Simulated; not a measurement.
# SiO2: properties of a relaxed candidate

The task, for SiO2: see whether it has a gap, which orbitals make up the states near it and how charge is shared, tighten the relaxation and compute its phonons.

Method: DFT PBE+D3(BJ), scalar-relativistic, plane waves, PAW.

4 further runs of the same task are left out: 2 that didn't finish, 2 set aside as unsound or not needed.

## 1. The structure to begin with

Symmetry: Pmmn, No. 59, orthorhombic system. Conventional cell: a = 2.725 Å, b = 3.371 Å, c = 38.160 Å, α = 90.00°, β = 90.00°, γ = 90.00°. Si (site symmetry mm2) has 4 O at 1.65 to 1.78 Å as nearest neighbours. O (site symmetry mm2) has 2 Si at 1.65 Å as nearest neighbours. Around O (site symmetry mm2) lie 2 Si at 1.78 Å.

As a file:

```
CELL_PARAMETERS angstrom
2.72495 0.00000 0.00000
0.00000 3.37058 0.00000
0.00000 0.00000 38.16024
ATOMIC_POSITIONS crystal
Si 0.50000 0.50000 0.25969
Si 0.00000 0.00000 0.31683
O 0.00000 0.50000 0.23528
O 0.00000 0.50000 0.30141
O 0.50000 0.00000 0.27510
O 0.50000 0.00000 0.34124
```

It is the end of an earlier relaxation with the same method, from a generated guess; it is a trial structure. At a tolerance of 0.02 Å it has layer group pmmn (No. 46); it has 1.53 Å²/atom, an uncorrected energy of -2.46 eV/atom over the elements.

Only a and b are periodic; c spans vacuum, so the box's volume, pressure and space group aren't properties of the sheet.

## 2. Static run: bands, density of states and charges

input.yaml

```yaml
crystal:
  lattice:
    - [2.7249500242, 0.0, 0.0]
    - [0.0, 3.3705773762, 0.0]
    - [0.0, 0.0, 38.16023776]
  atoms:
    - { symbol: Si, position: [0.5, 0.5, 0.2596888383] }
    - { symbol: Si, position: [0.0, 0.0, 0.3168274858] }
    - { symbol: O, position: [0.0, 0.5, 0.2352787461] }
    - { symbol: O, position: [0.0, 0.5, 0.3014135858] }
    - { symbol: O, position: [0.5, 0.0, 0.2751027383] }
    - { symbol: O, position: [0.5, 0.0, 0.341237578] }
  periodic: [true, true, false]
basis:
  ecutwfc: 420
kpoints:
  mp_grid: { grid: [8, 8, 1] }
  band_path:
    path:
      - [0.0, 0.0, 0.0]
      - [0.5, 0.0, 0.0]
      - [0.5, 0.5, 0.0]
      - [0.0, 0.5, 0.0]
      - [0.0, 0.0, 0.0]
    npoints: 14
hamiltonian:
  xc: pbe
  dispersion: d3bj
scf:
  occupations: { method: gaussian, width: 0.02 }
  n_extra_bands: 15
output:
  forces: true
  stress: true
  eigenvalues: true
  populations: true
  dos: { projected: true, de: 0.02, nscf_kmesh: { grid: [12, 12, 1] } }
  bader: true
  write_density: true
  write_potential: true
  elf: true
  volumetric_format: npy
```

Run with:

```console
$ dft run input.yaml --threads 1 --pin off --max-ram 2560MiB --backend cpu --events-out ev --progress --plain --runs-dir out
```

The program printed:

```text
Warning: RAYON_NUM_THREADS=1 ignored (pool sized by the plan → 1); use --threads N
scf.n_extra_bands = 15 over 16 filled bands (N_el = 32.0): the run solves 31 bands
Engine: dft, x86_64-unknown-linux-gnu
Pseudopotentials: kind: paw
Pseudopotential: Si, paw, valence charge 4, recommended cutoff 420 eV (normal), Si.paw
Pseudopotential: O, paw, valence charge 6, recommended cutoff 420 eV (normal), O.paw
Functional definition: PBE
  parameter kappa = 0.804
  parameter beta = 0.06672455060314922
  exchange = pbe_x(kappa = kappa, mu = beta*pi^2/3)
  correlation = pbe_c(beta = beta)
Crystal: 6 atoms, lattice volume = 350.489 Å³
Basis set: ecut = 420 eV, 6925 PW (Γ), exchange–correlation on 40×48×512 points (8 copies of the dense FFT grid, shifted against one another)
Bands: 31, of which v1, the nominal top of the filled ones, is band 16 counted from 1 (15 counted from 0)
Symmetry: 8 space group operations
Space group: Pmmn (ITA 59), of the structure as read, at distance tolerance 7.1e-5 Å
k-points: 25 of 64
Non-local potential: Si, projectors of the file, l = 0: 2, l = 1: 2, l = 2: 2
Non-local potential: O, projectors of the file, l = 0: 2, l = 1: 2, l = 2: 1
PAW form: soft (Blöchl's): semilocal exchange-correlation on the pseudo side does not see the compensation charge
PAW one-centre angular grid: Si, 110 points (default); XC on 64 Gauss nodes
PAW one-centre angular grid: O, 110 points (default); XC on 64 Gauss nodes
Initial density: superposition of atomic densities (neutral atoms: chi_scale 0, normalization atom), corrected by the library's trained network
Initial wavefunctions: pseudopotential atomic-orbital guess
Functional: x = pbe(κ = 0.804, μ = 0.2195149727645171), c = pbe(β = 0.06672455060314922)
SCF iter   1: F=—  HF=-3546.868734 eV  |F-HF|=—  |Δ(HF+E_count)|=         —  Δρ=2.13e-3  dr2=2.39e-2  ethr=1.77e-3  ⟨swp⟩=13.3  Hψ=7407  notcnv=0  defer=49
preconditioner: auto → Resta (q_TF=auto, 1.831 Å⁻¹)  ε∞=1.4  [insulator: Δε(μ)=5.795 eV  Ē_g=18.395 eV  σ=0.020 eV  W_gap=1.00  n_scr=22 (ndim 8)  ℏωp=11.2 eV  f_vac=0.820  D(μ)=0.00/eV (n_scr^D=0)  ε∞_Penn≈1.4  vacuum switching on, ρ_ref=2.5e-2 e/Å³]
SCF iter   2: F=—  HF=-3546.867344 eV  |F-HF|=—  |Δ(HF+E_count)|=   1.39e-3  Δρ=1.71e-3  dr2=7.84e-3  ethr=7.47e-5  ⟨swp⟩=5.6  Hψ=2080  notcnv=0  defer=241
SCF iter   3: F=—  HF=-3546.866172 eV  |F-HF|=—  |Δ(HF+E_count)|=   1.17e-3  Δρ=5.12e-4  dr2=6.24e-4  ethr=2.45e-5  ⟨swp⟩=4.0  Hψ=1321  notcnv=0  defer=241
SCF iter   4: F=—  HF=-3546.866764 eV  |F-HF|=—  |Δ(HF+E_count)|=   5.92e-4  Δρ=1.28e-4  dr2=3.08e-5  ethr=1.95e-6  ⟨swp⟩=3.8  Hψ=1314  notcnv=0  defer=241
SCF iter   5: F=—  HF=-3546.866635 eV  |F-HF|=—  |Δ(HF+E_count)|=   1.29e-4  Δρ=2.48e-5  dr2=9.59e-7  ethr=9.64e-8  ⟨swp⟩=3.7  Hψ=1627  notcnv=0  defer=241
SCF iter   6: F=—  HF=-3546.866636 eV  |F-HF|=—  |Δ(HF+E_count)|=   9.37e-7  Δρ=9.39e-6  dr2=2.13e-7  ethr=3.13e-10  ⟨swp⟩=41.3  Hψ=12700  notcnv=0
SCF iter   7: F=-3546.866636 eV  HF=-3546.866636 eV  |F-HF|=4.33e-8  |Δ(HF+E_count)|=   1.73e-8  Δρ=1.51e-6  dr2=2.58e-9  ethr=3.13e-10  ⟨swp⟩=19.6  Hψ=6638  notcnv=0
the search or the solves at the SCF's close seem to have found levels that the self-consistency loop had missed (the run counts 1). By its estimate they hold under 1e-12 electrons; where the run keeps them, the occupations were computed again with them
SCF 1 converged in 7 iterations: F = -3546.866636 eV  dr2 = 2.58e-9
NSCF: frozen V_eff on 57 k-points
NSCF: frozen V_eff on 49 k-points
WARN: The output density's exchange-correlation potential varies sharply where the density is thin. Do not read a vacuum level from v_tot or v_xc, or from such a field of the output density. On a cell that repeats whose density bears no net charge and no dipole along the vacuum's axis use v_es (v_loc + v_h of the components); under efield.dipole_correction with no amplitude use v_es + v_field, which holds any external_charges[].barrier, or the levels of the report's work_function block, which leave it out; under a non-zero efield.amplitude the vacuum is tilted and has no level; on a cell that repeats and bears such a dipole with no correction it is tilted too, and efield.dipole_correction with no amplitude gives each side of its ramp a level where efield: is served; in a cell that repeats whose density bears a net charge (total_charge, or a fill off its count) it is curved and has none; of a slab under crystal.periodic whose density bears no net charge use v_es, which has a level on each side, short of where the two are joined; of another it falls or rises all the way out and has none; of a slab beside external_charges read slab_vacuum_level instead, which it has where they leave it neutral. The grid or the basis barely resolves most such structure, and the values can differ between equally converged runs; as a rule a tighter scf.convergence.dr2_threshold does not remove it. Where the density itself ripples (under the LDA too) a higher basis.ecutwfc lessens it. The files hold the spikes' plane waves up to the density's cutoff. Files: v_tot_of_output_density and the like, and their columns of v_z.tsv (output.write_potential); v_xc_of_output_density and the like, and their columns of v_comp_z.tsv (output.write_potential_components). Measured: with its Gaussian average of σ = 0.25 Å subtracted twice, the exchange-correlation potential is over 0.1 eV at 27 of the grid points where the equally averaged density (valence and model cores) is under 1e-3 e/Å³, and 0.260 eV at the most among them, at an averaged density of 6.1e-7 e/Å³. The input density's (outcome.potential() and, of a run that writes arrays, v_tot and v_xc) is over 0.1 eV, so measured, at 7 points of its own thin density, 0.135 eV at the most. See output.write_potential in the manual, Limitations
SCF converged after 7 iterations
Free energy (F): -3546.866636 eV
Harris-Foulkes:  -3546.866636 eV  (|F-HF|=4.33e-8)
Internal energy: -3546.866636 eV  (E = F + TS)
E sigma→0 (E₀):  -3546.866636 eV
Fermi energy:    -6.098841 eV
--- Per-component energies (eV) ---
  E_band       = -516.083848
  E_kinetic    = 806.489036
  E_local      = -80775.618841  (includes V_loc(G=0)·N_el)
  E_nonlocal   = 237.085686
  E_hartree    = 39922.065571
  E_xc         = -410.346792
  E_vxc        = -477.131505  (∫ρ·V_xc dr)
  E_paw        = -1660.405689  (= ΣΔE_a)
  E_vpaw       = -151.049465  (= ΣTr[D̂ρ^β])
  E_aug_tail   = 0.010128  (compensation charges beyond the density's cutoff)
  E_ewald      = 38334.776477
  E_disp       = -0.922212  (pairwise vdW)
  E_smearing   = -0.000000  (= −TS)
  E_closure    = -0.000000  (closes the sum)
  Σ components = -3546.866636   (vs F -3546.866636, Δ=0.00e0)
--- Forces (eV/Å), atoms counted from 1 ---
  atom   1  Si     0.00000000     0.00000000    -0.00390061
  atom   2  Si     0.00000000     0.00000000     0.00390061
  atom   3  O      0.00000000     0.00000000     0.00116473
  atom   4  O     -0.00000000     0.00000000    -0.00180684
  atom   5  O      0.00000000     0.00000000     0.00180684
  atom   6  O      0.00000000     0.00000000    -0.00116473
  max |Σ_I F_I| component: 4.34e-19 eV/Å
--- 2D stress c σ (N/m, compression-positive) ---
       -0.010333       0.000000       0.000000
        0.000000       0.011604       0.000000
        0.000000       0.000000       0.000000
  P = ½ c Tr σ = 0.0006 N/m
--- Band table (eV; the first three rows and the last of 25) ---
  k-point 0: bands = ["-30.2029", "-27.5820", "-26.3816", "-25.7858", "-16.7655", "-14.7165", "-13.4590", "-13.2927", "-12.9352", "-12.0651", "-11.1656", "-11.0656", "-9.9437", "-9.8336", "-9.4898", "-9.0591", "-3.1386", "-2.9969", "-1.2115 (-1.2115°)", "-0.2636 (-0.2649°)", "-0.0474 (-0.0629°?)", "0.2634", "0.3540", "0.8974", "1.1216", "1.3856", "2.2121", "2.3129", "3.3977", "3.5973", "4.1433"]
  k-point 1: bands = ["-30.0716", "-27.5175", "-26.4009", "-26.0051", "-16.9555", "-14.5298", "-14.3532", "-12.8420", "-12.2974", "-12.0428", "-11.1520", "-11.0630", "-10.4186", "-9.7163", "-9.4065", "-9.2117", "-2.7066", "-2.6533", "-1.0852 (-1.0852°)", "-0.1008 (-0.1016°)", "0.1348 (0.1235°)", "0.4450", "0.5479", "0.9542", "1.3178", "1.4568", "2.4089", "2.4740", "3.5334", "3.7207", "4.0898"]
  k-point 2: bands = ["-29.6865", "-27.3408", "-26.5984", "-26.4692", "-17.1822", "-15.5651", "-13.7002", "-12.5843", "-11.9891", "-11.7912", "-11.0443", "-10.9892", "-10.7817", "-10.0030", "-9.6245", "-9.1313", "-1.7115", "-1.6778", "-0.7047 (-0.7047°)", "0.2633 (0.2633°)", "0.6622 (0.6584°)", "0.8544 (0.8164°?)", "1.1299", "1.1898", "1.8995", "1.9250", "2.9728", "2.9863", "3.4661", "4.0095", "4.1975"]
  k-point 24: bands = ["-27.2885", "-27.2885", "-25.9998", "-25.9998", "-18.2859", "-18.2859", "-14.8256", "-14.8256", "-13.5109", "-13.5109", "-11.6720", "-11.6720", "-10.0450", "-10.0450", "-9.3700", "-9.3700", "0.1797", "0.1797", "0.8827", "0.8827", "3.2422", "3.2422", "4.9922", "4.9922", "6.4189 (6.4189°)", "6.4189 (6.4189°)", "6.6215 (6.6215°)", "6.6215 (6.6215°)", "6.6767", "6.6767", "7.1589"]
  ° read free of the cell's end (the report's vacuum.weakly_bound_levels)
  °? not known for the slab's own: over its row's bound_up_to_ev there, or no deeper under its free states than its continued_xc_part_ev in size
--- Löwdin populations: 6 sites ---
  site symbol       q [e]
     0     Si      2.3154
     1     Si      2.3154
     2      O      6.7387
     3      O      6.7245
     4      O      6.7245
     5      O      6.7387
  spilling = 0.013835 (of n_electrons = 32.000000)
--- Bader charges: 6 sites ---
  site symbol  charge [e]  shift [e]
     0     Si      3.2371     0.0112
     1     Si      3.2371     0.0112
     2      O     -1.6021     0.0055
     3      O     -1.6350     0.0057
     4      O     -1.6350     0.0057
     5      O     -1.6021     0.0055
  estimated error of the sums over rays = 5.6e-4 e
```

Wall time 1.9 min (1 thread of Intel Xeon Platinum 8375C at 2.90GHz (Ice Lake), shared host); peak memory 0.74 GiB.

Site by site:

```
atom  Löwdin electrons  Bader charge (e)  Bader volume (Å³)
 Si1              2.32             +3.24                2.9
 Si2              2.32             +3.24                2.9
  O3              6.74             -1.60               17.2
  O4              6.72             -1.64               10.7
  O5              6.72             -1.64               10.7
  O6              6.74             -1.60               17.2
```

The Löwdin counts miss 0.44 of the 32 electrons, which the atomic orbitals do not span, so they are no charges.

bands.tsv at the labelled points (eV, zero at the valence-band top; the bands nearest the gap):

```
point  band 13  band 14  band 15  band 16  band 17  band 18  band 19  band 20
    Γ    -0.89    -0.77    -0.43     0.00     5.92     6.06     7.85     8.79
    X    -0.89    -0.89    -0.53    -0.53     6.70     6.70    11.09    11.09
    S    -0.99    -0.99    -0.31    -0.31     9.24     9.24     9.94     9.94
    Y    -1.62    -1.62    -0.32    -0.32     8.63     8.63     9.97     9.97
    Γ    -0.89    -0.77    -0.43     0.00     5.92     6.06     7.85     8.79
```

Highest filled and lowest empty level along the path:

```
distance (1/Å)  highest filled (eV)  lowest empty (eV)
          0.00                 0.00               5.92
          0.33                -0.53               6.62
          0.66                -0.51               7.09
          0.99                -0.47               6.72
          1.29                -0.54               6.80
          1.55                -0.53               7.60
          1.82                -0.39               8.89
          2.08                -0.31               9.24
          2.41                -0.25               9.57
          2.74                -0.29               9.87
          3.07                -0.32               8.89
          3.37                -0.15               8.52
          3.64                -0.04               7.67
          3.90                -0.20               6.47
          4.17                 0.00               5.92
```

Counts of states by energy window (eV from the valence-band top), total and by projection:

```csv
from,to,total,Si 3s,Si 3p,O 2s,O 2p
-7,-6,1.37,0.09,0.23,0.06,0.96
-6,-5,2.44,0.12,0.37,0.14,1.79
-5,-4,2.65,0.06,0.40,0.10,2.06
-4,-3,2.02,0.03,0.21,0.06,1.68
-3,-2,3.35,0.02,0.20,0.07,2.98
-2,-1,4.24,0.01,0.10,0.13,3.90
-1,0,4.97,0.01,0.05,0.03,4.80
0,1,0.02,0.00,0.00,0.00,0.01
1,2,0.00,0.00,0.00,0.00,0.00
2,3,0.00,0.00,0.00,0.00,0.00
3,4,0.00,0.00,0.00,0.00,0.00
4,5,0.00,0.00,0.00,0.00,0.00
5,6,0.00,0.00,0.00,0.00,0.00
6,7,0.69,0.30,0.12,0.07,0.14
7,8,1.42,0.58,0.29,0.13,0.31
8,9,1.67,0.45,0.50,0.21,0.24
9,10,3.40,0.32,1.11,0.29,0.32
```

Below -7 eV lie 11 or so more states.

Density in a lattice plane of the grid's cell (edges 2.72 and 38.16 Å, at 0.000 of the third edge), which holds Si and O.

Values in e/Å³, 12 rows by 6 columns:
```
0.00 0.00 0.00 0.00 0.00 0.00
0.00 0.00 0.00 0.00 0.00 0.00
0.00 0.00 0.00 0.00 0.00 0.00
0.00 0.00 0.00 0.00 0.00 0.00
0.00 0.00 0.00 0.00 0.00 0.00
0.00 0.00 0.00 0.00 0.00 0.00
0.00 0.00 0.00 0.00 0.00 0.00
0.26 0.78 2.91 5.57 2.91 0.78
0.04 0.08 0.23 0.37 0.23 0.08
0.00 0.00 0.00 0.00 0.00 0.00
0.00 0.00 0.00 0.00 0.00 0.00
0.00 0.00 0.00 0.00 0.00 0.00
```
Columns run along the first of these edges and rows up along the second, over one cell in 6 and 12 even steps from the bottom left corner. Atoms in the plane (fractional): Si at (0.00, 0.32), O at (0.50, 0.28), O at (0.50, 0.34).

ELF in the same plane.

Values, 12 rows by 6 columns:
```
0.00 0.00 0.00 0.00 0.00 0.00
0.00 0.00 0.00 0.00 0.00 0.00
0.00 0.00 0.00 0.00 0.00 0.00
0.00 0.00 0.00 0.00 0.00 0.00
0.00 0.00 0.00 0.00 0.00 0.00
0.00 0.00 0.00 0.00 0.00 0.00
0.00 0.00 0.00 0.00 0.00 0.00
0.10 0.73 0.80 0.47 0.80 0.73
0.01 0.07 0.38 0.57 0.38 0.07
0.00 0.00 0.00 0.00 0.00 0.00
0.00 0.00 0.00 0.00 0.00 0.00
0.00 0.00 0.00 0.00 0.00 0.00
```
Columns run along the first of these edges and rows up along the second, over one cell in 6 and 12 even steps from the bottom left corner. Atoms in the plane (fractional): Si at (0.00, 0.32), O at (0.50, 0.28), O at (0.50, 0.34).

Both are smooth fields of the valence electrons: close to the nuclei they are not physical.

Outside the cores ELF peaks at 0.88 beside O, off the lines to its neighbours, 0.6 Å from O; 0.87 on the O–Si line, 0.7 Å from O; 0.86 in the shell around O, 0.6 Å from O.

## 3. A run with other settings

input.yaml

```yaml
crystal:
  lattice:
    - [2.7249500242, 0.0, 0.0]
    - [0.0, 3.3705773762, 0.0]
    - [0.0, 0.0, 38.16023776]
  atoms:
    - { symbol: Si, position: [0.5, 0.5, 0.2596888383] }
    - { symbol: Si, position: [0.0, 0.0, 0.3168274858] }
    - { symbol: O, position: [0.0, 0.5, 0.2352787461] }
    - { symbol: O, position: [0.0, 0.5, 0.3014135858] }
    - { symbol: O, position: [0.5, 0.0, 0.2751027383] }
    - { symbol: O, position: [0.5, 0.0, 0.341237578] }
  periodic: [true, true, false]
basis:
  ecutwfc: 420
  ecutrho_ratio: 0
kpoints:
  mp_grid: { grid: [8, 8, 1] }
hamiltonian:
  xc: pbe
  dispersion: d3bj
scf:
  occupations: { method: gaussian, width: 0.02 }
  max_iter: 60
output:
  forces: true
  eigenvalues: true
  stress: true
```

Run with:

```console
$ dft run input.yaml --threads 1 --pin off --max-ram 2560MiB --backend cpu --events-out ev --progress --plain --runs-dir out
```

The program printed:

```text
Error: invalid value for `basis.ecutrho_ratio`: must be in [1, 1024]; got 0
```

It took 0.06 s on 1 thread of Intel Xeon Platinum 8375C at 2.90GHz (Ice Lake), shared host; peak memory 0.082 GiB.

## 4. Why it ended so

The program refused the input before any cycle. It says: «invalid value for `basis.ecutrho_ratio`: must be in [1, 1024]; got 0»

In the input, basis.ecutrho_ratio is 0. The program checks this value's range before starting, and it fails the check.

Fix: delete basis.ecutrho_ratio (the default then holds).

(Part 1 of 3 ends here.)
